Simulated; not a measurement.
# Ti3Ga: a trial structure relaxed, part 3 of 3

Aim: relax Ti3Ga from this start, structure reported for this formula (P6_3/mmc, No. 194), and see where it ends.

DFT PBE, scalar-relativistic, plane waves, PAW.

## (4) Variant: ecutwfc 700 eV, occupations.method tetrahedron_uncorrected, width left out

The input, input.yaml:

```yaml
crystal:
  lattice:
    - [5.7017944369, 0.0, 0.0]
    - [-2.8508972184, 4.9378988295, 0.0]
    - [0.0, 0.0, 4.648580581]
  atoms:
    - { symbol: Ti, position: [0.8300220449, 0.6600440898, 0.25] }
    - { symbol: Ti, position: [0.1699779551, 0.8300220449, 0.75] }
    - { symbol: Ti, position: [0.3399559102, 0.1699779551, 0.25] }
    - { symbol: Ti, position: [0.1699779551, 0.3399559102, 0.75] }
    - { symbol: Ti, position: [0.8300220449, 0.1699779551, 0.25] }
    - { symbol: Ti, position: [0.6600440898, 0.8300220449, 0.75] }
    - { symbol: Ga, position: [0.3333333333, 0.6666666667, 0.25] }
    - { symbol: Ga, position: [0.6666666667, 0.3333333333, 0.75] }
basis:
  ecutwfc: "700 eV"
kpoints:
  mp_grid: { grid: [12, 12, 8] }
hamiltonian:
  xc: pbe
scf:
  occupations: { method: tetrahedron_uncorrected }
output:
  forces: true
  eigenvalues: true
  stress: true
```

Launch:

```bash
$ dft run input.yaml --threads 1 --pin off --max-ram 2560MiB --backend cpu --events-out ev --progress --plain --runs-dir out
```

What it wrote (excerpt; [...] marks lines left out):

```text
Warning: RAYON_NUM_THREADS=1 ignored (pool sized by the plan → 1); use --threads N
[...]
Pseudopotentials: kind: paw
Pseudopotential: Ti, paw, valence charge 12, recommended cutoff 420 eV (normal), Ti.paw
Pseudopotential: Ga, paw, valence charge 13, recommended cutoff 420 eV (normal), Ga.paw
Functional definition: PBE
[...]
Crystal: 8 atoms, lattice volume = 130.880 Å³
[...]
  atom   5  Ti    -0.00553836     0.00319757     0.00000000
  atom   6  Ti    -0.00553836    -0.00319757     0.00000000
  atom   7  Ga    -0.00000000     0.00000000     0.00000000
  atom   8  Ga     0.00000000    -0.00000000     0.00000000
[...]
--- Stress (GPa, compression-positive) ---
        0.058584      -0.000000       0.000000
       -0.000000       0.058584       0.000000
        0.000000       0.000000      -0.051454
  P = ⅓ Tr σ = 0.0219 GPa (0.219 kbar)
--- Band table (eV; the first three rows and the last of 95) ---
[...]
```

Run time: 1.7 min. Hardware: 1 thread of Arm Neoverse V2, shared host; peak memory 1.2 GiB.

```
    run     ending        energy change  pressure (GPa)  gap (eV)  force (eV/Å)  cycles     time
 step 3  converged                    0             0.0      0.00          0.00       -  4.4 min
variant  converged  +0.1 meV/atom (σ→0)             0.0      0.00          0.01       8  1.7 min
```

Changing the cutoff and smearing leaves the energy as it was (+0.1 meV/atom).

## (5) Results

This closing draws on all 3 parts. Changes of volume or cell count from the first structure of part 1.

Formation energies count from the elements, computed with the same settings in runs not shown here.

```
                          quantity                                                                       value
                              cell  a = 5.702 Å, b = 5.702 Å, c = 4.649 Å, α = 90.00°, β = 90.00°, γ = 120.00°
                       space group                                                          P6_3/mmc (No. 194)
                            volume                                                               16.36 Å³/atom
                   gap on the mesh                                                                none (metal)
formation energy from the elements                                                              -0.322 eV/atom
```

The space group stayed P6_3/mmc, and from the first guess the volume went from 16.54 to 16.36 Å³/atom. With -0.32 eV/atom it lies under the elements, which doesn't yet make it stable against other compounds of them.
